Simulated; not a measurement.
This script for a convergence test of the plane-wave cutoff of MgS3, space group Pmm2 with the program, Python API holds a mistake.

The script, `mgs3_ecut.py`:
```python
"""Cutoff test for MgS3."""

import dft
import matplotlib.pyplot as plt


def main() -> None:
    crystal = (
        dft.Lattice.orthorhombic(4.230634, 4.830446, 3.664435)
        .space_group(25, hermann_mauguin="Pmm2")
        .atom("Mg", [0.0, 0.5, 0.109835])
        .atom("S", [0.5, 0.0, 0.556864])
        .atom("S", [0.0, 0.0, 0.345252])
        .atom("S", [0.5, 0.5, 0.65472])
    )

    setup = (
        crystal.calculation()
        .functional("r2scan")
        .occupations(dft.OccupationsMethod.FIXED)
        .kpoints(4, 4, 6, center="gamma")
        .stress()
    )

    rows = []
    for value in [250, 300, 350, 400, 450, 500]:
        report = setup.basis(value).run(threads=1).report
        rows.append((value, report["free_energy_ev"] / len(report["lattice"]["sites"]), report["n_iterations"], sum(report["stress_gpa"][i][i] for i in range(3)) / 3, report["n_pw"]))

    print(" cutoff (eV)   F/atom (eV)    iterations       P (GPa)   plane waves")
    for row in rows:
        print(f"{str(row[0]):>12s}  {row[1]:12.5f}  {row[2]:12d}  {row[3]:12.3f}  {row[4]:12d}")

    # differences from the last row
    for row in rows[:-1]:
        shift = 1000 * (row[1] - rows[-1][1])
        print(f"{row[0]}: {shift:+.2f} meV/atom" + ("  (within 1 meV)" if abs(shift) < 1 else ""))
    plt.figure(figsize=(4.5, 3))
    plt.plot([str(row[0]) for row in rows], [1000 * (row[1] - rows[-1][1]) for row in rows], "o-")
    plt.xlabel("cutoff (eV)")
    plt.ylabel("F - F(last) (meV/atom)")
    plt.tight_layout()
    plt.savefig("ecut.png", dpi=100)


if __name__ == "__main__":
    main()
```

```console
$ python mgs3_ecut.py
DeckWarning: basis.ecutwfc = 250 eV is below the records' recommended 500 eV, and the density's cutoff is lower with it unless basis.ecutrho_ratio is high enough to keep the records' density cutoff: compare with a run at a higher cutoff
RunWarning: iter 1: σ=0 fill of 14 bands saw a band overlap (occupied 8.8008 eV > unoccupied 6.3144 eV) — on an unconverged iterate often a transient of an unconverged empty band; one that stands at the close is told there (band_overlap_at_count); if the run fails to converge, the spectrum is likely genuinely metallic at σ=0 — use a smearing of finite width or the tetrahedron method (which not every kind of run takes: see the entry of scf.occupations.method in the input reference), with at [...]
RunWarning: the bands overlap at the fill by count (14 filled at each k-point of a channel): the highest filled level, 8.965562 eV at k-index 31, stands 2.7976 eV over the lowest empty one, 6.167934 eV at k-index 22, so that a fill of the lowest levels lies lower and no gap is reported. A metal, or a carrier in a host's bands, wants a smearing of finite width or the tetrahedron method (`scf.occupations.method`). A defect's level that its images broaden is meant whole, and this fill is then the [...]
DeckWarning: basis.ecutwfc = 300 eV is below the records' recommended 500 eV, and the density's cutoff is lower with it unless basis.ecutrho_ratio is high enough to keep the records' density cutoff: compare with a run at a higher cutoff
DeckWarning: basis.ecutwfc = 350 eV is below the records' recommended 500 eV, and the density's cutoff is lower with it unless basis.ecutrho_ratio is high enough to keep the records' density cutoff: compare with a run at a higher cutoff
DeckWarning: basis.ecutwfc = 400 eV is below the records' recommended 500 eV, and the density's cutoff is lower with it unless basis.ecutrho_ratio is high enough to keep the records' density cutoff: compare with a run at a higher cutoff
DeckWarning: basis.ecutwfc = 450 eV is below the records' recommended 500 eV, and the density's cutoff is lower with it unless basis.ecutrho_ratio is high enough to keep the records' density cutoff: compare with a run at a higher cutoff
 cutoff (eV)   F/atom (eV)    iterations       P (GPa)   plane waves
         250   -1161.17441             7         1.599           691
         300   -1161.27502             7         1.539           877
         350   -1161.29051             7         1.499          1129
         400   -1161.29237             7         1.486          1329
         450   -1161.29281             7         1.482          1627
         500   -1161.29327             7         1.481          1911
250: +118.85 meV/atom
300: +18.24 meV/atom
350: +2.76 meV/atom
400: +0.90 meV/atom  (within 1 meV)
450: +0.46 meV/atom  (within 1 meV)
```
(Warnings from the package without file and line, shortened, repeats left out.)

The script ran to its end, but the result can't be trusted. Why?

The fault: fixed occupations, though the bands overlap at this level of theory. Mended:

```diff
--- before
+++ after
@@ -19,3 +19,3 @@
         .functional("r2scan")
-        .occupations(dft.OccupationsMethod.FIXED)
+        .occupations("fermi_dirac", width=0.05)
         .kpoints(4, 4, 6, center="gamma")
```

After the fix:

```console
$ python mgs3_ecut.py
DeckWarning: basis.ecutwfc = 250 eV is below the records' recommended 500 eV, and the density's cutoff is lower with it unless basis.ecutrho_ratio is high enough to keep the records' density cutoff: compare with a run at a higher cutoff
DeckWarning: basis.ecutwfc = 300 eV is below the records' recommended 500 eV, and the density's cutoff is lower with it unless basis.ecutrho_ratio is high enough to keep the records' density cutoff: compare with a run at a higher cutoff
DeckWarning: basis.ecutwfc = 350 eV is below the records' recommended 500 eV, and the density's cutoff is lower with it unless basis.ecutrho_ratio is high enough to keep the records' density cutoff: compare with a run at a higher cutoff
DeckWarning: basis.ecutwfc = 400 eV is below the records' recommended 500 eV, and the density's cutoff is lower with it unless basis.ecutrho_ratio is high enough to keep the records' density cutoff: compare with a run at a higher cutoff
DeckWarning: basis.ecutwfc = 450 eV is below the records' recommended 500 eV, and the density's cutoff is lower with it unless basis.ecutrho_ratio is high enough to keep the records' density cutoff: compare with a run at a higher cutoff
 cutoff (eV)   F/atom (eV)    iterations       P (GPa)   plane waves
         250   -1161.38833             7        -0.215           691
         300   -1161.48854             7        -0.275           877
         350   -1161.50398             7        -0.311          1129
         400   -1161.50582             7        -0.323          1329
         450   -1161.50625             7        -0.327          1627
         500   -1161.50671             7        -0.328          1911
250: +118.38 meV/atom
300: +18.17 meV/atom
350: +2.72 meV/atom
400: +0.89 meV/atom  (within 1 meV)
450: +0.45 meV/atom  (within 1 meV)
```
(Warnings from the package without file and line.)

For a metal this k-point mesh is coarse: on a finer one energies can move by several to tens of meV an atom and pressures by half a GPa or more, differences at one mesh by less. Pressure is positive in compression. This cell is a computed structure, which may not be the phase found in nature. Shifts are counted from the last row, which is itself no proven limit. Wall time of the script: 78 s on 1 thread of Arm Neoverse N1 (shared host), peak memory 0.59 GiB.
